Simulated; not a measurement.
# Si on Mo (100), part 4 of 4

Aim: for Mo, prepare the clean (100) slab, then find where and how strongly Si adsorbs.

DFT LDA, scalar-relativistic, plane waves, PAW. The steps go on from the part before.

### Step 6. Start: Si, hollow over Mo

input.yaml reads:

```yaml
crystal:
  lattice:
    - [3.1113246204, 0.0, 0.0]
    - [0.0, 3.1113246204, 0.0]
    - [0.0, 0.0, 25.2226492409]
  atoms:
    - { symbol: Mo, position: [0.5, 0.5, 0.3369986998] }
    - { symbol: Mo, position: [0.0, 0.0, 0.398675897] }
    - { symbol: Mo, position: [0.5, 0.5, 0.4587746558] }
    - { symbol: Mo, position: [0.0, 0.0, 0.522861545] }
    - { symbol: Mo, position: [0.5, 0.5, 0.5771433068] }
    - { symbol: Si, position: [0.0, 0.0, 0.6358207274] }
basis:
  ecutwfc: 420
kpoints:
  mp_grid: { grid: [9, 9, 1] }
hamiltonian:
  xc: lda
scf:
  occupations: { method: gaussian, width: 0.1 }
output:
  forces: true
  eigenvalues: true
  write_density: true
  write_potential: true
  elf: true
  volumetric_format: npy
relax:
  adjacent_minimum: "off"
  f_tol: 0.03
  max_steps: 70
  constraints: [{ sites: [0, 1] }]
efield:
  axis: 3
  dipole_correction: true
```

Command:

```sh
$ dft run input.yaml --threads 1 --pin off --max-ram 2560MiB --backend cpu --events-out ev --progress --plain --runs-dir out
```

Output:

```text
Warning: RAYON_NUM_THREADS=1 ignored (pool sized by the plan → 1); use --threads N
[... 7 set-up lines as earlier in the session ...]
Crystal: 6 atoms, lattice volume = 244.164 Å³
Basis set: ecut = 420 eV, 4821 PW (Γ)
Bands: 45, of which v1, the nominal top of the filled ones, is band 37 counted from 1 (36 counted from 0)
[... 2 set-up lines as earlier in the session ...]
k-points: 15 of 81
[... 10 set-up lines as earlier in the session ...]
SCF iter   1: F=—  HF=-24819.650964 eV  |F-HF|=—  |Δ(HF+E_count)|=         —  Δρ=9.16e-3  dr2=1.03e0  ethr=1.77e-3  p=-0.029 e·Å  D=-2.14e-2 V/Å  ΔV_dip=0.54 eV  dr2_dipole=4.03e-2  V_vac-E_F(+/−)=4.83/4.30 eV  ⟨swp⟩=8.5  Hψ=3357  notcnv=0
efield: sawtooth ramp at fractional position 0.9364 (placed from the atoms, in the widest stretch of the axis that holds none; the zero of the levels goes with the place), width 0.1000; the density the first Hamiltonian is built on has a dipole p = -0.029 e·Å; the dipole correction subtracts the counter field D = -2.14e-2 V/Å, which shifts the + side's vacuum level by +0.54 eV against the − side's; the planar-averaged density in the ramp window peaks in size at 3.8e-5 e/Å³
preconditioner: auto → LDOS  [metal: Δε(μ)=0.070 eV  Ē_g=4.335 eV  σ=0.100 eV  W_gap=0.38  n_scr=44 (ndim 8)  ℏωp=13.9 eV  f_vac=0.557  D(μ)=6.03/eV (n_scr^D=36)  β→1.0]
SCF iter   2: F=—  HF=-24819.602366 eV  |F-HF|=—  |Δ(HF+E_count)|=   4.86e-2  Δρ=3.16e-3  dr2=5.12e-2  ethr=1.39e-3  p=-0.024 e·Å  D=-1.81e-2 V/Å  ΔV_dip=0.46 eV  dr2_dipole=1.03e-2  V_vac-E_F(+/−)=4.81/4.36 eV  ⟨swp⟩=2.0  Hψ=871  notcnv=0  defer=9
SCF iter   3: F=—  HF=-24819.599643 eV  |F-HF|=—  |Δ(HF+E_count)|=   2.72e-3  Δρ=1.36e-3  dr2=1.16e-2  ethr=6.91e-5  p=-0.023 e·Å  D=-1.69e-2 V/Å  ΔV_dip=0.43 eV  dr2_dipole=1.21e-3  V_vac-E_F(+/−)=4.80/4.37 eV  ⟨swp⟩=2.1  Hψ=996  notcnv=0  defer=15
SCF iter   4: F=—  HF=-24819.598965 eV  |F-HF|=—  |Δ(HF+E_count)|=   6.78e-4  Δρ=3.76e-4  dr2=1.25e-3  ethr=1.57e-5  p=-0.021 e·Å  D=-1.59e-2 V/Å  ΔV_dip=0.40 eV  dr2_dipole=1.89e-4  V_vac-E_F(+/−)=4.79/4.39 eV  ⟨swp⟩=2.0  Hψ=869  notcnv=0  defer=9
SCF iter   5: F=—  HF=-24819.598887 eV  |F-HF|=—  |Δ(HF+E_count)|=   7.84e-5  Δρ=1.03e-4  dr2=8.43e-5  ethr=1.69e-6  p=-0.021 e·Å  D=-1.54e-2 V/Å  ΔV_dip=0.39 eV  dr2_dipole=3.29e-5  V_vac-E_F(+/−)=4.79/4.40 eV  ⟨swp⟩=2.1  Hψ=881  notcnv=0  defer=6
SCF iter   6: F=-24819.598888 eV  HF=-24819.598888 eV  |F-HF|=3.71e-7  |Δ(HF+E_count)|=   7.58e-7  Δρ=3.09e-5  dr2=5.15e-6  ethr=3.04e-8  p=-0.020 e·Å  D=-1.50e-2 V/Å  ΔV_dip=0.38 eV  dr2_dipole=2.64e-7  V_vac-E_F(+/−)=4.78/4.41 eV  ⟨swp⟩=21.4  Hψ=7637  notcnv=0
SCF 1 converged in 6 iterations: F = -24819.598888 eV  dr2 = 5.15e-6
  Residual-converged pass: ⟨swp⟩=1.0  Hψ=735  notcnv=0  max |occ|·‖R‖ = 7.1e-9 eV (tolerance 1.0e-8 eV)  dr2=5.15e-6  dr2_onsite=3.37e-8  max |Δocc| = 7.1e-10
relax step   1: F+E_penalty+E_count = -24819.59888805 eV  Δ(F+E_penalty+E_count) = +0.000e0 eV  max|allowed force component| = 2.210e0 eV/Å  Δτ_max = 0.0000 Å  (6 SCF iters, dr2 threshold 2.25e-5 eV, accepted)
[... 2 set-up lines as earlier in the session ...]
iter 1 solved again at ethr=1.64e-3 eV; its pass at ethr=3.10e-3 eV (dr2=1.21e0 eV) is discarded
SCF iter   1: F=—  HF=-24819.936409 eV  |F-HF|=—  |Δ(HF+E_count)|=         —  Δρ=1.32e-2  dr2=1.16e0  ethr=1.64e-3  p=-0.020 e·Å  D=-1.50e-2 V/Å  ΔV_dip=0.38 eV  dr2_dipole=3.38e-2  V_vac-E_F(+/−)=4.78/4.40 eV  ⟨swp⟩=1.6  Hψ=2602  notcnv=0  defer=20
efield: sawtooth ramp at fractional position 0.9364 (handed on by an earlier solve), width 0.1000; the density the first Hamiltonian is built on has a dipole p = -0.020 e·Å; the dipole correction subtracts the counter field D = -1.50e-2 V/Å, which shifts the + side's vacuum level by +0.38 eV against the − side's; the planar-averaged density in the ramp window peaks in size at 3.8e-6 e/Å³
preconditioner: auto → LDOS  [metal: Δε(μ)=0.049 eV  Ē_g=4.322 eV  σ=0.100 eV  W_gap=0.27  n_scr=44 (ndim 8)  ℏωp=13.9 eV  f_vac=0.558  D(μ)=6.17/eV (n_scr^D=36)  β→1.0]
SCF iter   2: F=—  HF=-24819.903084 eV  |F-HF|=—  |Δ(HF+E_count)|=   3.33e-2  Δρ=1.10e-2  dr2=8.62e-1  ethr=1.57e-3  p=0.004 e·Å  D=3.07e-3 V/Å  ΔV_dip=-0.08 eV  dr2_dipole=1.98e-2  V_vac-E_F(+/−)=4.35/4.43 eV  ⟨swp⟩=3.1  Hψ=1240  notcnv=0  defer=22
SCF iter   3: F=—  HF=-24819.823740 eV  |F-HF|=—  |Δ(HF+E_count)|=   7.93e-2  Δρ=2.07e-3  dr2=3.30e-2  ethr=1.16e-3  p=-0.004 e·Å  D=-3.16e-3 V/Å  ΔV_dip=0.08 eV  dr2_dipole=4.19e-4  V_vac-E_F(+/−)=4.48/4.40 eV  ⟨swp⟩=2.3  Hψ=1040  notcnv=0  defer=27
SCF iter   4: F=—  HF=-24819.820077 eV  |F-HF|=—  |Δ(HF+E_count)|=   3.66e-3  Δρ=3.39e-4  dr2=6.00e-4  ethr=4.46e-5  p=-0.003 e·Å  D=-2.49e-3 V/Å  ΔV_dip=0.06 eV  dr2_dipole=1.26e-6  V_vac-E_F(+/−)=4.46/4.40 eV  ⟨swp⟩=2.4  Hψ=950  notcnv=0  defer=28
SCF iter   5: F=—  HF=-24819.819895 eV  |F-HF|=—  |Δ(HF+E_count)|=   1.82e-4  Δρ=1.16e-4  dr2=1.05e-4  ethr=8.10e-7  p=-0.003 e·Å  D=-2.10e-3 V/Å  ΔV_dip=0.05 eV  dr2_dipole=7.30e-7  V_vac-E_F(+/−)=4.44/4.39 eV  ⟨swp⟩=3.1  Hψ=1326  notcnv=0  defer=28
SCF iter   6: F=-24819.819890 eV  HF=-24819.819896 eV  |F-HF|=6.40e-6  |Δ(HF+E_count)|=   1.31e-6  Δρ=4.46e-5  dr2=1.20e-5  ethr=1.35e-7  p=-0.003 e·Å  D=-1.96e-3 V/Å  ΔV_dip=0.05 eV  dr2_dipole=1.18e-8  V_vac-E_F(+/−)=4.44/4.39 eV  ⟨swp⟩=21.6  Hψ=7444  notcnv=0
SCF 2 converged in 6 iterations: F = -24819.819890 eV  dr2 = 1.20e-5
relax step   2: F+E_penalty+E_count = -24819.81989009 eV  Δ(F+E_penalty+E_count) = -2.210e-1 eV  max|allowed force component| = 9.380e-1 eV/Å  Δτ_max = 0.1928 Å  (6 SCF iters, dr2 threshold 1.00e-4 eV, accepted)
iter 1 solved again at ethr=1.73e-3 eV; its pass at ethr=3.10e-3 eV (dr2=1.28e0 eV) is discarded
SCF iter   1: F=—  HF=-24819.876218 eV  |F-HF|=—  |Δ(HF+E_count)|=         —  Δρ=6.50e-3  dr2=1.46e0  ethr=1.73e-3  p=-0.003 e·Å  D=-1.96e-3 V/Å  ΔV_dip=0.05 eV  dr2_dipole=4.74e-1  V_vac-E_F(+/−)=4.50/4.45 eV  ⟨swp⟩=1.7  Hψ=2290  notcnv=0  defer=28
efield: sawtooth ramp at fractional position 0.9364 (handed on by an earlier solve), width 0.1000; the density the first Hamiltonian is built on has a dipole p = -0.003 e·Å; the dipole correction subtracts the counter field D = -1.96e-3 V/Å, which shifts the + side's vacuum level by +0.05 eV against the − side's; the planar-averaged density in the ramp window peaks in size at 1.2e-6 e/Å³
preconditioner: auto → LDOS  [metal: Δε(μ)=0.024 eV  Ē_g=4.391 eV  σ=0.100 eV  W_gap=0.14  n_scr=44 (ndim 8)  ℏωp=13.9 eV  f_vac=0.566  D(μ)=8.00/eV (n_scr^D=62)  β→1.0]
SCF iter   2: F=—  HF=-24819.836616 eV  |F-HF|=—  |Δ(HF+E_count)|=   3.96e-2  Δρ=2.99e-3  dr2=1.07e-1  ethr=1.73e-3  p=-0.006 e·Å  D=-4.23e-3 V/Å  ΔV_dip=0.11 eV  dr2_dipole=4.27e-2  V_vac-E_F(+/−)=4.50/4.39 eV  ⟨swp⟩=2.1  Hψ=890  notcnv=0  defer=28
SCF iter   3: F=—  HF=-24819.834874 eV  |F-HF|=—  |Δ(HF+E_count)|=   1.74e-3  Δρ=2.49e-3  dr2=5.33e-2  ethr=1.44e-4  p=-0.013 e·Å  D=-9.36e-3 V/Å  ΔV_dip=0.24 eV  dr2_dipole=3.99e-3  V_vac-E_F(+/−)=4.62/4.39 eV  ⟨swp⟩=2.6  Hψ=1107  notcnv=0  defer=27
SCF iter   4: F=—  HF=-24819.828477 eV  |F-HF|=—  |Δ(HF+E_count)|=   6.40e-3  Δρ=4.69e-4  dr2=1.47e-3  ethr=7.20e-5  p=-0.011 e·Å  D=-7.99e-3 V/Å  ΔV_dip=0.20 eV  dr2_dipole=2.59e-4  V_vac-E_F(+/−)=4.58/4.37 eV  ⟨swp⟩=2.7  Hψ=1054  notcnv=0  defer=27
SCF iter   5: F=—  HF=-24819.828303 eV  |F-HF|=—  |Δ(HF+E_count)|=   1.74e-4  Δρ=1.31e-4  dr2=1.89e-4  ethr=1.98e-6  p=-0.011 e·Å  D=-7.81e-3 V/Å  ΔV_dip=0.20 eV  dr2_dipole=4.04e-5  V_vac-E_F(+/−)=4.57/4.38 eV  ⟨swp⟩=2.7  Hψ=1123  notcnv=0  defer=27
SCF iter   6: F=-24819.828300 eV  HF=-24819.828308 eV  |F-HF|=7.79e-6  |Δ(HF+E_count)|=   5.07e-6  Δρ=3.08e-5  dr2=8.60e-6  ethr=7.43e-8  p=-0.010 e·Å  D=-7.66e-3 V/Å  ΔV_dip=0.19 eV  dr2_dipole=1.44e-6  V_vac-E_F(+/−)=4.57/4.38 eV  ⟨swp⟩=22.6  Hψ=7762  notcnv=0
SCF 3 converged in 6 iterations: F = -24819.828300 eV  dr2 = 8.60e-6
relax step   3: F+E_penalty+E_count = -24819.82830025 eV  Δ(F+E_penalty+E_count) = -8.410e-3 eV  max|allowed force component| = 1.058e0 eV/Å  Δτ_max = 0.1949 Å  (6 SCF iters, dr2 threshold 5.50e-5 eV, accepted)
[... 9 lines left out ...]
relax step   4: F+E_penalty+E_count = -24819.88995950 eV  Δ(F+E_penalty+E_count) = -6.166e-2 eV  max|allowed force component| = 1.681e-1 eV/Å  Δτ_max = 0.0583 Å  (5 SCF iters, dr2 threshold 1.00e-4 eV, accepted)
[... 9 lines left out ...]
relax step   5: F+E_penalty+E_count = -24819.89306276 eV  Δ(F+E_penalty+E_count) = -3.103e-3 eV  max|allowed force component| = 3.629e-2 eV/Å  Δτ_max = 0.0299 Å  (6 SCF iters, dr2 threshold 1.77e-6 eV, accepted)
SCF iter   1: F=—  HF=-24819.893159 eV  |F-HF|=—  |Δ(HF+E_count)|=         —  Δρ=3.38e-4  dr2=1.48e-3  ethr=9.43e-6  p=-0.007 e·Å  D=-5.50e-3 V/Å  ΔV_dip=0.14 eV  dr2_dipole=5.93e-4  V_vac-E_F(+/−)=4.49/4.36 eV  ⟨swp⟩=2.1  Hψ=1151  notcnv=0
efield: sawtooth ramp at fractional position 0.9364 (handed on by an earlier solve), width 0.1000; the density the first Hamiltonian is built on has a dipole p = -0.007 e·Å; the dipole correction subtracts the counter field D = -5.50e-3 V/Å, which shifts the + side's vacuum level by +0.14 eV against the − side's; the planar-averaged density in the ramp window peaks in size at 8.1e-7 e/Å³
preconditioner: auto → LDOS  [metal: Δε(μ)=0.048 eV  Ē_g=4.349 eV  σ=0.100 eV  W_gap=0.26  n_scr=44 (ndim 8)  ℏωp=13.9 eV  f_vac=0.564  D(μ)=7.00/eV (n_scr^D=54)  β→1.0]
SCF iter   2: F=—  HF=-24819.893094 eV  |F-HF|=—  |Δ(HF+E_count)|=   6.54e-5  Δρ=1.53e-4  dr2=2.16e-4  ethr=1.99e-6  p=-0.007 e·Å  D=-5.30e-3 V/Å  ΔV_dip=0.13 eV  dr2_dipole=4.52e-5  V_vac-E_F(+/−)=4.49/4.36 eV  ⟨swp⟩=1.6  Hψ=877  notcnv=0
SCF iter   3: F=—  HF=-24819.893089 eV  |F-HF|=—  |Δ(HF+E_count)|=   4.64e-6  Δρ=1.33e-4  dr2=8.63e-5  ethr=2.91e-7  p=-0.007 e·Å  D=-5.38e-3 V/Å  ΔV_dip=0.14 eV  dr2_dipole=2.98e-6  V_vac-E_F(+/−)=4.49/4.36 eV  ⟨swp⟩=2.7  Hψ=1172  notcnv=0
SCF iter   4: F=—  HF=-24819.893167 eV  |F-HF|=—  |Δ(HF+E_count)|=   7.80e-5  Δρ=1.89e-5  dr2=3.12e-6  ethr=1.17e-7  p=-0.007 e·Å  D=-5.33e-3 V/Å  ΔV_dip=0.13 eV  dr2_dipole=6.97e-7  V_vac-E_F(+/−)=4.49/4.36 eV  ⟨swp⟩=2.9  Hψ=1153  notcnv=0
SCF iter   5: F=—  HF=-24819.893167 eV  |F-HF|=—  |Δ(HF+E_count)|=   2.64e-7  Δρ=4.49e-6  dr2=1.67e-7  ethr=4.22e-9  p=-0.007 e·Å  D=-5.33e-3 V/Å  ΔV_dip=0.13 eV  dr2_dipole=3.61e-8  V_vac-E_F(+/−)=4.49/4.36 eV  ⟨swp⟩=2.5  Hψ=914  notcnv=0
SCF iter   6: F=-24819.893167 eV  HF=-24819.893167 eV  |F-HF|=1.09e-8  |Δ(HF+E_count)|=   4.09e-8  Δρ=1.46e-6  dr2=6.61e-9  ethr=1.35e-10  p=-0.007 e·Å  D=-5.33e-3 V/Å  ΔV_dip=0.13 eV  dr2_dipole=2.30e-10  V_vac-E_F(+/−)=4.49/4.36 eV  ⟨swp⟩=16.3  Hψ=5726  notcnv=0
SCF 6 converged in 6 iterations: F = -24819.893167 eV  dr2 = 6.61e-9
relax step   6: F+E_penalty+E_count = -24819.89316748 eV  Δ(F+E_penalty+E_count) = -1.047e-4 eV  max|allowed force component| = 1.611e-3 eV/Å  Δτ_max = 0.0052 Å  (6 SCF iters, accepted)
WARN: The output density's exchange-correlation potential varies sharply where the density is thin. Do not read a vacuum level from v_tot or v_xc, or from such a field of the output density. On a cell that repeats whose density bears no net charge and no dipole along the vacuum's axis use v_es (v_loc + v_h of the components); under efield.dipole_correction with no amplitude use v_es + v_field, which holds any external_charges[].barrier, or the levels of the report's work_function block, which leave it out; under a non-zero efield.amplitude the vacuum is tilted and has no level; on a cell that repeats and bears such a dipole with no correction it is tilted too, and efield.dipole_correction with no amplitude gives each side of its ramp a level where efield: is served; in a cell that repeats whose density bears a net charge (total_charge, or a fill off its count) it is curved and has none; of a slab under crystal.periodic whose density bears no net charge use v_es, which has a level on each side, short of where the two are joined; of another it falls or rises all the way out and has none; of a slab beside external_charges read slab_vacuum_level instead, which it has where they leave it neutral. The grid or the basis barely resolves most such structure, and the values can differ between equally converged runs; as a rule a tighter scf.convergence.dr2_threshold does not remove it. Where the density itself ripples (under the LDA too) a higher basis.ecutwfc lessens it. The files hold the spikes' plane waves up to the density's cutoff. Files: v_tot_of_output_density and the like, and their columns of v_z.tsv (output.write_potential); v_xc_of_output_density and the like, and their columns of v_comp_z.tsv (output.write_potential_components). Measured: with its Gaussian average of σ = 0.25 Å subtracted twice, the exchange-correlation potential is over 0.1 eV at 56 of the grid points where the equally averaged density (valence and model cores) is under 1e-3 e/Å³, and 0.308 eV at the most among them, at an averaged density of 1.8e-5 e/Å³. The input density's (outcome.potential() and, of a run that writes arrays, v_tot and v_xc) is over 0.1 eV, so measured, at 72 points of its own thin density, 0.304 eV at the most. See output.write_potential in the manual, Limitations
SCF converged after 6 iterations
Free energy (F): -24819.893167 eV
Harris-Foulkes:  -24819.893167 eV  (|F-HF|=1.09e-8)
Internal energy: -24819.857880 eV  (E = F + TS)
E sigma→0 (E₀):  -24819.875524 eV
Entropy (-TS):   -0.035287 eV (-5.881 meV/atom)
Fermi energy:    4.521514 eV
Dipole field:    D = -0.005313 V/Å  (p = -0.007169 e·Å, saw-weighted, corrected)
Work function:   Φ+ = 4.4936 eV   Φ− = 4.3596 eV
Levels:          The Fermi level and band energies are counted from a zero that moves with the ramp; work functions are not
--- Per-component energies (eV) ---
  E_band       = -1422.515502
  E_kinetic    = 2251.688783
  E_local      = -101609.583830  (includes V_loc(G=0)·N_el)
  E_nonlocal   = 769.241844
  E_hartree    = 49548.775934
  E_xc         = -966.531646
  E_vxc        = -1189.869580  (∫ρ·V_xc dr)
  E_paw        = -15934.060907  (= ΣΔE_a)
  E_vpaw       = -741.356568  (= ΣTr[D̂ρ^β])
  E_aug_tail   = 0.000170  (compensation charges beyond the density's cutoff)
  E_efield     = 0.000019  (sawtooth field / dipole correction)
  E_vefield    = -0.173101  (∫n·V_field dr)
  E_ewald      = 41118.163342
  E_core_change = 2.448412  (= ΣΔE_core)
  E_smearing   = -0.035287  (= −TS)
  E_closure    = -0.000000  (closes the sum)
  Σ components = -24819.893167   (vs F -24819.893167, Δ=0.00e0)
--- Forces (eV/Å), atoms counted from 1 ---
  atom   1  Mo    -0.00000000     0.00000000     1.35173090
  atom   2  Mo    -0.00000000     0.00000000    -1.35261201
  atom   3  Mo    -0.00000000     0.00000000    -0.00065047
  atom   4  Mo    -0.00000000     0.00000000    -0.00031664
  atom   5  Mo     0.00000000     0.00000000     0.00161054
  atom   6  Si     0.00000000     0.00000000     0.00019814
  max |Σ_I F_I| component: 3.95e-5 eV/Å
--- Band table (eV; the first three rows and the last of 15) ---
  k-point 0: bands = ["-56.5386", "-56.3537", "-56.1765", "-56.0696", "-55.9419", "-30.9011", "-30.7945", "-30.7945", "-30.7126", "-30.5105", "-30.5105", "-30.4643", "-30.1904", "-30.1904", "-30.1387", "-29.9555", "-29.9555", "-29.8722", "-29.7481", "-29.7481", "-5.5457", "-1.9046", "-0.8298", "-0.7377", "-0.1774", "0.1917", "0.2192", "0.9937", "1.7881", "3.1201", "3.1201", "3.4118", "3.4118", "3.4149", "3.6402", "4.0606", "4.0606", "4.2977", "4.4854", "5.3120", "5.3120", "5.5377", "5.6333", "6.3420", "6.6145"]
  k-point 1: bands = ["-56.5232", "-56.3453", "-56.1761", "-56.0747", "-55.9471", "-30.9429", "-30.8873", "-30.7650", "-30.6741", "-30.6043", "-30.4928", "-30.3774", "-30.2786", "-30.1886", "-30.0604", "-30.0069", "-29.9707", "-29.8435", "-29.7688", "-29.7685", "-5.3543", "-1.6767", "-0.6533", "-0.5356", "-0.1119", "0.2458", "0.4493", "0.9915", "1.8335", "2.8145", "2.8634", "2.9522", "3.0720", "3.5604", "3.6672", "3.8858", "4.3672", "4.6099", "4.6731", "4.9592", "5.2391", "5.7328", "6.2372", "6.2547", "6.4500"]
  k-point 2: bands = ["-56.4801", "-56.3236", "-56.1779", "-56.0890", "-55.9605", "-31.0629", "-31.0182", "-30.7375", "-30.6807", "-30.6461", "-30.4434", "-30.3475", "-30.3336", "-30.1865", "-30.0445", "-30.0197", "-30.0183", "-29.8492", "-29.8237", "-29.7756", "-4.8226", "-1.0974", "-0.2806", "-0.1767", "0.0732", "0.2454", "0.7326", "1.1565", "2.1277", "2.2845", "2.4183", "2.9037", "3.0132", "3.1064", "3.4932", "3.7093", "4.6598", "4.7664", "4.8908", "5.0615", "5.3826", "5.4598", "5.9999", "6.2102", "6.2664"]
  k-point 14: bands = ["-56.3054", "-56.2942", "-56.1809", "-56.0946", "-55.9665", "-31.2502", "-31.2322", "-30.9188", "-30.8815", "-30.6596", "-30.5276", "-30.4470", "-30.3882", "-30.2913", "-30.2564", "-30.1770", "-30.0930", "-30.0587", "-29.8326", "-29.8189", "-3.1222", "-0.3049", "0.0077", "0.4530", "0.4586", "0.9457", "1.1540", "1.3394", "1.5317", "1.6873", "2.1668", "2.6568", "2.7730", "3.8902", "4.3036", "4.3204", "5.3442", "6.0746", "6.2120", "6.3745", "6.5820", "6.8571", "6.9485", "6.9678", "7.0308"]
--- Relaxed structure (6 steps of the walk, 6 accepted, 0 SCFs on fresh bases) ---
  F+E_penalty+E_count = -24819.89316748 eV   max|allowed force component| = 1.611e-3 eV/Å
  atoms:
    - { symbol: Mo, position: [0.5, 0.5, 0.33699869979999997] }
    - { symbol: Mo, position: [0.0, 0.0, 0.39867589699999995] }
    - { symbol: Mo, position: [0.5, 0.5, 0.4586756576006821] }
    - { symbol: Mo, position: [2.2052104052059484e-34, 0.0, 0.5210873789776562] }
    - { symbol: Mo, position: [0.5, 0.5, 0.5834113910744612] }
    - { symbol: Si, position: [3.4045353624232187e-34, 0.0, 0.6296117578264183] }
```

Wall time 2 min (1 thread of Arm Neoverse V2, shared host); peak memory 0.44 GiB.

Step by step:

| step | E - E(step 1) (eV/cell) | largest force component (eV/Å) |
| --- | --- | --- |
| 1 | 0.0000 | 2.2104 |
| 2 | -0.2210 | 0.9380 |
| 3 | -0.2294 | 1.0581 |
| 4 | -0.2911 | 0.1681 |
| 5 | -0.2942 | 0.0363 |
| 6 | -0.2943 | 0.0016 |

Step 1 is the start.

Read from this run: work function 4.49 eV (top face), 4.36 eV (bottom face); dipole along +c -0.007 e·Å per cell.

Density in a lattice plane of the grid's cell (edges 3.11 and 25.22 Å, at 0.000 of the third edge), which holds Mo and Si.

Values in e/Å³, 12 rows by 6 columns:
```
0.00 0.00 0.00 0.00 0.00 0.00
0.00 0.00 0.00 0.00 0.00 0.00
0.00 0.00 0.00 0.00 0.00 0.00
0.28 0.22 0.12 0.07 0.12 0.22
0.36 0.34 0.29 0.27 0.29 0.34
4.47 2.25 0.41 0.26 0.41 2.25
5.35 2.80 0.44 0.27 0.44 2.80
0.15 0.17 0.20 0.23 0.20 0.17
0.01 0.01 0.01 0.01 0.01 0.01
0.00 0.00 0.00 0.00 0.00 0.00
0.00 0.00 0.00 0.00 0.00 0.00
0.00 0.00 0.00 0.00 0.00 0.00
```
Columns run along the first of these edges and rows up along the second, over one cell in 6 and 12 even steps from the bottom left corner. Atoms in the plane (fractional): Mo at (0.00, 0.40), Mo at (0.00, 0.52), Si at (0.00, 0.63).

ELF in the same plane.

Ten even steps from ' ' (0.00) to '@' (0.74):
```
            
            
            
            
            
%%**..  ..**
%%@@@@++@@@@
**%%##++##%%
##++--**--++
@@##--**--##
::==++++++==
--@@::==::@@
::--++++++--
==--======--
............
            
            
            
            
            
```
Columns run along the first of these edges and rows up along the second, over one cell in 6 and 20 even steps from the bottom left corner. Atoms in the plane (fractional): Mo at (0.00, 0.40), Mo at (0.00, 0.52), Si at (0.00, 0.63).

Both are smooth fields of the valence electrons: close to the nuclei they are not physical.

The highest ELF values outside the cores: 0.89 beside Si, off the lines to its neighbours, 1.0 Å from Si; 0.49 between the atoms, 1.7 Å from Mo.

### Step 7. Adsorption of Si: the sites compared

No run of the free adsorbate is at hand at this level, so energies count from the lowest end. Places are fractions of a and b; there is one adsorbate per 9.7 Å². Heights count from the highest slab atom, and bonded means within 1.25 times the sum of covalent radii.

```csv
start,ends at,energy over the lowest (eV),height (Å),shortest contact (Å),"Δφ, top (eV)",Δ dipole (e·Å)
"top (Mo) at (0.50, 0.50)","(0.50, 0.50), 1 bonded",2.09,2.39,Si–Mo 2.39,+0.96,-0.054
"bridge (Mo-Mo) at (0.00, 0.50)","(0.00, 0.50), 2 bonded",1.36,1.95,Si–Mo 2.50,+0.95,-0.051
"hollow over Mo at (0.00, 0.00)","(0.00, 0.00), 5 bonded",0.00,1.17,Si–Mo 2.49,+0.23,-0.014
```

### Step 8. Outcome

The summary covers parts 1 to 4.

| quantity | value |
| --- | --- |
| clean slab: work function | 4.26 eV (top face), 4.39 eV (bottom face) |
| clean slab: dipole along +c | 0.007 e·Å per cell |
| Si: lowest end | from the hollow over Mo start, 5 bonded, 1.17 Å high |

In words: It raises the work function by 0.23 eV, as a dipole layer with its negative end outwards does. A start on a symmetric site keeps its symmetry, so an end may be a saddle point and not a minimum.
